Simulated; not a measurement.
# ZnPb2N2: a strain scan, part 2 of 2

This session takes ZnPb2N2 and sets out to strain the cell along the Voigt pattern (1, 0, 0, 0, 0, 0).

DFT PBEsol, scalar-relativistic, plane waves, PAW.

**7. Changing settings: mp_grid.grid [3, 3, 1]**

The input, input.yaml:

```yaml
crystal:
  lattice:
    - [3.3062818427, 0.0, 0.0]
    - [-1.6531409214, 3.1814711865, 0.0]
    - [0.0, 0.0, 9.2671568129]
  atoms:
    - { symbol: Zn, position: [0.0, 0.0, 0.5] }
    - { symbol: Pb, position: [0.6666666667, 0.3333333333, 0.186933] }
    - { symbol: Pb, position: [0.3333333333, 0.6666666667, 0.813067] }
    - { symbol: "N", position: [0.0, 0.0, 0.698319] }
    - { symbol: "N", position: [0.0, 0.0, 0.301681] }
basis:
  ecutwfc: 420
kpoints:
  mp_grid: { grid: [3, 3, 1] }
hamiltonian:
  xc: pbesol
scf:
  occupations: { method: gaussian, width: 0.05 }
output:
  forces: true
  eigenvalues: true
  stress: true
```

Started as:

```sh
dft run input.yaml --threads 1 --pin off --max-ram 1228MiB --backend cpu --events-out ev --progress --plain --runs-dir out
```

What it wrote (excerpt; [...] marks lines left out):

```text
Warning: RAYON_NUM_THREADS=1 ignored (pool sized by the plan → 1); use --threads N
[...]
Pseudopotentials: kind: paw
Pseudopotential: Zn, paw, valence charge 12, recommended cutoff 420 eV (normal), Zn.paw
Pseudopotential: Pb, paw, valence charge 14, recommended cutoff 420 eV (normal), Pb.paw
Pseudopotential: N, paw, valence charge 5, recommended cutoff 420 eV (normal), N.paw
Functional definition: PBEsol
[...]
Crystal: 5 atoms, lattice volume = 97.480 Å³
Basis set: ecut = 420 eV, 1893 PW (Γ), exchange–correlation on 48×48×128 points (8 copies of the dense FFT grid, shifted against one another)
Bands: 30, of which v1, the nominal top of the filled ones, is band 25 counted from 1 (24 counted from 0)
Symmetry: 4 space group operations
Space group: C2/m (ITA 12), of the structure as read, at distance tolerance 4.6e-5 Å
k-points: 4 of 9
[...]
SCF iter   1: F=—  HF=-27545.554581 eV  |F-HF|=—  |Δ(HF+E_count)|=         —  Δρ=8.70e-3  dr2=7.20e-2  ethr=1.77e-3  ⟨swp⟩=8.0  Hψ=599  notcnv=0
[...]
SCF iter   7: F=-27545.537877 eV  HF=-27545.537877 eV  |F-HF|=2.50e-8  |Δ(HF+E_count)|=   7.71e-7  Δρ=7.67e-6  dr2=7.07e-8  ethr=2.00e-10  ⟨swp⟩=5.0  Hψ=602  notcnv=0
[...]
SCF converged after 7 iterations
Free energy (F): -27545.537877 eV
[...]
E sigma→0 (E₀):  -27545.537877 eV
Fermi energy:    8.959960 eV
[...]
--- Forces (eV/Å), atoms counted from 1 ---
  atom   1  Zn     0.00000000     0.00000000     0.00000000
  atom   2  Pb    -0.00000000     0.28160069    -0.60374283
  atom   3  Pb     0.00000000    -0.28160069     0.60374283
  atom   4  N     -0.00000000     0.37614041    -0.71782429
  atom   5  N      0.00000000    -0.37614041     0.71782429
[...]
--- Stress (GPa, compression-positive) ---
       12.761056       0.000000       0.000000
        0.000000       2.980652      -1.905445
        0.000000      -1.905449      -3.631419
  P = ⅓ Tr σ = 4.0368 GPa (40.368 kbar)
--- Band table (eV) ---
[... band rows left out ...]
[...]
```

Wall time 1.3 s (1 thread of an x86-64 CPU, shared host); peak memory 0.38 GiB.

```csv
run,ending,energy change,pressure (GPa),gap (eV),force (eV/Å),cycles,time
step 6,converged,0,3.8,0.88,1.14,7,16 s
variant,converged,+57.7 meV/atom,4.0,1.19,0.81,7,1.3 s
```

Changing the k-point mesh moves the energy by +57.7 meV/atom, and the gap on the mesh goes from 0.88 to 1.19 eV and the largest force goes from 1.14 to 0.81 eV/Å. The energy is not variational in the mesh, so the sign tells nothing. A gap read on a mesh depends on which points the mesh holds, and a coarse mesh shifts the density too. Cost: 1.3 s against 16 s. These settings are too coarse to quote as the system's properties.

**8. ε = 0.0750**

The input, input.yaml:

```yaml
crystal:
  lattice:
    - [3.9491699788, 0.0, 0.0]
    - [-1.9745849894, 3.1814711865, 0.0]
    - [0.0, 0.0, 9.2671568129]
  atoms:
    - { symbol: Zn, position: [0.0, 0.0, 0.5] }
    - { symbol: Pb, position: [0.6666666667, 0.3333333333, 0.186933] }
    - { symbol: Pb, position: [0.3333333333, 0.6666666667, 0.813067] }
    - { symbol: "N", position: [0.0, 0.0, 0.698319] }
    - { symbol: "N", position: [0.0, 0.0, 0.301681] }
basis:
  ecutwfc: 420
kpoints:
  mp_grid: { grid: [9, 9, 4] }
hamiltonian:
  xc: pbesol
scf:
  occupations: { method: gaussian, width: 0.05 }
output:
  forces: true
  stress: true
  eigenvalues: true
```

Started as:

```sh
dft run input.yaml --threads 1 --pin off --max-ram 1228MiB --backend cpu --events-out ev --progress --plain --runs-dir out
```

What it wrote (excerpt; [...] marks lines left out):

```text
Warning: RAYON_NUM_THREADS=1 ignored (pool sized by the plan → 1); use --threads N
[...]
Pseudopotentials: kind: paw
Pseudopotential: Zn, paw, valence charge 12, recommended cutoff 420 eV (normal), Zn.paw
Pseudopotential: Pb, paw, valence charge 14, recommended cutoff 420 eV (normal), Pb.paw
Pseudopotential: N, paw, valence charge 5, recommended cutoff 420 eV (normal), N.paw
Functional definition: PBEsol
[...]
Crystal: 5 atoms, lattice volume = 116.434 Å³
Basis set: ecut = 420 eV, 2287 PW (Γ), exchange–correlation on 54×54×128 points (8 copies of the dense FFT grid, shifted against one another)
Bands: 30, of which v1, the nominal top of the filled ones, is band 25 counted from 1 (24 counted from 0)
Symmetry: 4 space group operations
Space group: C2/m (ITA 12), of the structure as read, at distance tolerance 4.9e-5 Å
k-points: 95 of 324
[...]
SCF iter   1: F=—  HF=-27545.745800 eV  |F-HF|=—  |Δ(HF+E_count)|=         —  Δρ=9.92e-3  dr2=1.82e-1  ethr=1.77e-3  ⟨swp⟩=6.9  Hψ=13336  notcnv=0
[...]
SCF iter   8: F=-27545.717935 eV  HF=-27545.717935 eV  |F-HF|=1.42e-8  |Δ(HF+E_count)|=   5.62e-7  Δρ=4.30e-6  dr2=2.89e-8  ethr=2.00e-10  ⟨swp⟩=10.4  Hψ=14634  notcnv=0
[...]
SCF converged after 8 iterations
Free energy (F): -27545.717935 eV
[...]
E sigma→0 (E₀):  -27545.717935 eV
Fermi energy:    6.700926 eV
[...]
--- Forces (eV/Å), atoms counted from 1 ---
  atom   1  Zn     0.00000000     0.00000000     0.00000000
  atom   2  Pb     0.00000000    -0.00679540     0.66634879
  atom   3  Pb     0.00000000     0.00679540    -0.66634879
  atom   4  N      0.00000000    -0.03554016     0.22866565
  atom   5  N      0.00000000     0.03554016    -0.22866565
[...]
--- Stress (GPa, compression-positive) ---
       -7.952739       0.000000       0.000000
        0.000000      -5.199307       0.285700
        0.000000       0.285700      -5.969682
  P = ⅓ Tr σ = -6.3739 GPa (-63.739 kbar)
--- Band table (eV; the first three rows and the last of 95) ---
[...]
```

Run time: 18 s. Hardware: 1 thread of an x86-64 CPU, shared host; peak memory 0.58 GiB.

**9. Point ε = -0.0500**

input.yaml, as its differences from that of step 8:

```diff
@@ -2,4 +2,4 @@
   lattice:
-    - [3.9491699788, 0.0, 0.0]
-    - [-1.9745849894, 3.1814711865, 0.0]
+    - [3.4899641673, 0.0, 0.0]
+    - [-1.7449820837, 3.1814711865, 0.0]
     - [0.0, 0.0, 9.2671568129]
```

Started as:

```sh
dft run input.yaml --threads 1 --pin off --max-ram 1228MiB --backend cpu --events-out ev --progress --plain --runs-dir out
```

What it wrote (excerpt; [...] marks lines left out):

```text
Warning: RAYON_NUM_THREADS=1 ignored (pool sized by the plan → 1); use --threads N
[...]
Pseudopotentials: kind: paw
Pseudopotential: Zn, paw, valence charge 12, recommended cutoff 420 eV (normal), Zn.paw
Pseudopotential: Pb, paw, valence charge 14, recommended cutoff 420 eV (normal), Pb.paw
Pseudopotential: N, paw, valence charge 5, recommended cutoff 420 eV (normal), N.paw
Functional definition: PBEsol
[...]
Crystal: 5 atoms, lattice volume = 102.895 Å³
Basis set: ecut = 420 eV, 2001 PW (Γ), exchange–correlation on 48×50×128 points (8 copies of the dense FFT grid, shifted against one another)
Bands: 30, of which v1, the nominal top of the filled ones, is band 25 counted from 1 (24 counted from 0)
Symmetry: 4 space group operations
Space group: C2/m (ITA 12), of the structure as read, at distance tolerance 4.7e-5 Å
k-points: 95 of 324
[...]
SCF iter   1: F=—  HF=-27546.051610 eV  |F-HF|=—  |Δ(HF+E_count)|=         —  Δρ=9.89e-3  dr2=1.14e-1  ethr=1.77e-3  ⟨swp⟩=7.2  Hψ=13513  notcnv=0
[...]
SCF iter   8: F=-27546.029857 eV  HF=-27546.029857 eV  |F-HF|=1.03e-8  |Δ(HF+E_count)|=   2.59e-7  Δρ=4.18e-6  dr2=1.84e-8  ethr=2.00e-10  ⟨swp⟩=6.7  Hψ=12897  notcnv=0
[...]
SCF converged after 8 iterations
Free energy (F): -27546.029857 eV
[...]
E sigma→0 (E₀):  -27546.029857 eV
Fermi energy:    8.330996 eV
[...]
--- Forces (eV/Å), atoms counted from 1 ---
  atom   1  Zn     0.00000000     0.00000000     0.00000000
  atom   2  Pb    -0.00000000     0.11762795    -0.13141473
  atom   3  Pb     0.00000000    -0.11762795     0.13141473
  atom   4  N     -0.00000000     0.14144856    -0.56094394
  atom   5  N      0.00000000    -0.14144856     0.56094394
[...]
--- Stress (GPa, compression-positive) ---
        2.273294       0.000000       0.000000
        0.000000      -1.145475      -0.657465
        0.000000      -0.657465      -2.791375
  P = ⅓ Tr σ = -0.5545 GPa (-5.545 kbar)
--- Band table (eV; the first three rows and the last of 95) ---
[... band rows left out ...]
[...]
```

It took 18 s on 1 thread of an x86-64 CPU, shared host; peak memory 0.57 GiB.

**10. ε = 0.0250**

input.yaml, as its differences from that of step 9:

```diff
@@ -2,4 +2,4 @@
   lattice:
-    - [3.4899641673, 0.0, 0.0]
-    - [-1.7449820837, 3.1814711865, 0.0]
+    - [3.7654876542, 0.0, 0.0]
+    - [-1.8827438271, 3.1814711865, 0.0]
     - [0.0, 0.0, 9.2671568129]
```

Started as:

```sh
dft run input.yaml --threads 1 --pin off --max-ram 1228MiB --backend cpu --events-out ev --progress --plain --runs-dir out
```

What it wrote (excerpt; [...] marks lines left out):

```text
[...]
SCF converged after 8 iterations
Free energy (F): -27545.941026 eV
[...]
E sigma→0 (E₀):  -27545.941026 eV
Fermi energy:    7.295434 eV
[...]
--- Forces (eV/Å), atoms counted from 1 ---
  atom   1  Zn     0.00000000     0.00000000     0.00000000
  atom   2  Pb     0.00000000    -0.02085858     0.40025313
  atom   3  Pb     0.00000000     0.02085858    -0.40025313
  atom   4  N      0.00000000    -0.03172439    -0.02546119
  atom   5  N      0.00000000     0.03172439     0.02546119
[...]
--- Stress (GPa, compression-positive) ---
       -5.045277       0.000000       0.000000
        0.000000      -3.872267       0.171795
        0.000000       0.171795      -5.066606
  P = ⅓ Tr σ = -4.6614 GPa (-46.614 kbar)
--- Band table (eV; the first three rows and the last of 95) ---
[...]
```

Wall time 15 s (1 thread of an x86-64 CPU, shared host); peak memory 0.59 GiB.

**11. Results of the scan**

Collected from the runs (energy zero: the undisturbed cell):

```csv
ε,ΔE (meV/atom),stress on the pattern (GPa),pressure (GPa),gap on the mesh (eV)
-0.1000,36.8,-10.33,3.8,0.88
-0.0500,-3.9,-2.27,-0.6,0.78
0.0000,0.0,3.08,-3.5,0.67
0.0250,13.8,5.05,-4.7,0.60
0.0750,58.4,7.95,-6.4,0.49
```

**12. Outcome**

The summary covers parts 1 to 2.

| quantity | value |
| --- | --- |
| slope of the stress at ε = 0, from the points at -0.0500, 0 and 0.0250 | 88 GPa |
| step 4, run with n_extra_bands 4, lower_state_search light (against step 3) | 0.0 meV/atom |
| step 7, run with mp_grid.grid [3, 3, 1] (against step 6) | +57.7 meV/atom; the gap on the mesh goes from 0.88 to 1.19 eV; the largest force goes from 1.14 to 0.81 eV/Å |

The step is wide, so higher orders mix in. The reference stands under -3.5 GPa, so this is no zero-stress constant. The energy drops below the reference, by 3.9 meV/atom at ε = -0.0500; the cell was taken as given and not relaxed at this level. The gap on the mesh stays between 0.49 and 0.88 eV. These runs have no spin-orbit coupling; with Pb it would split and shift bands.
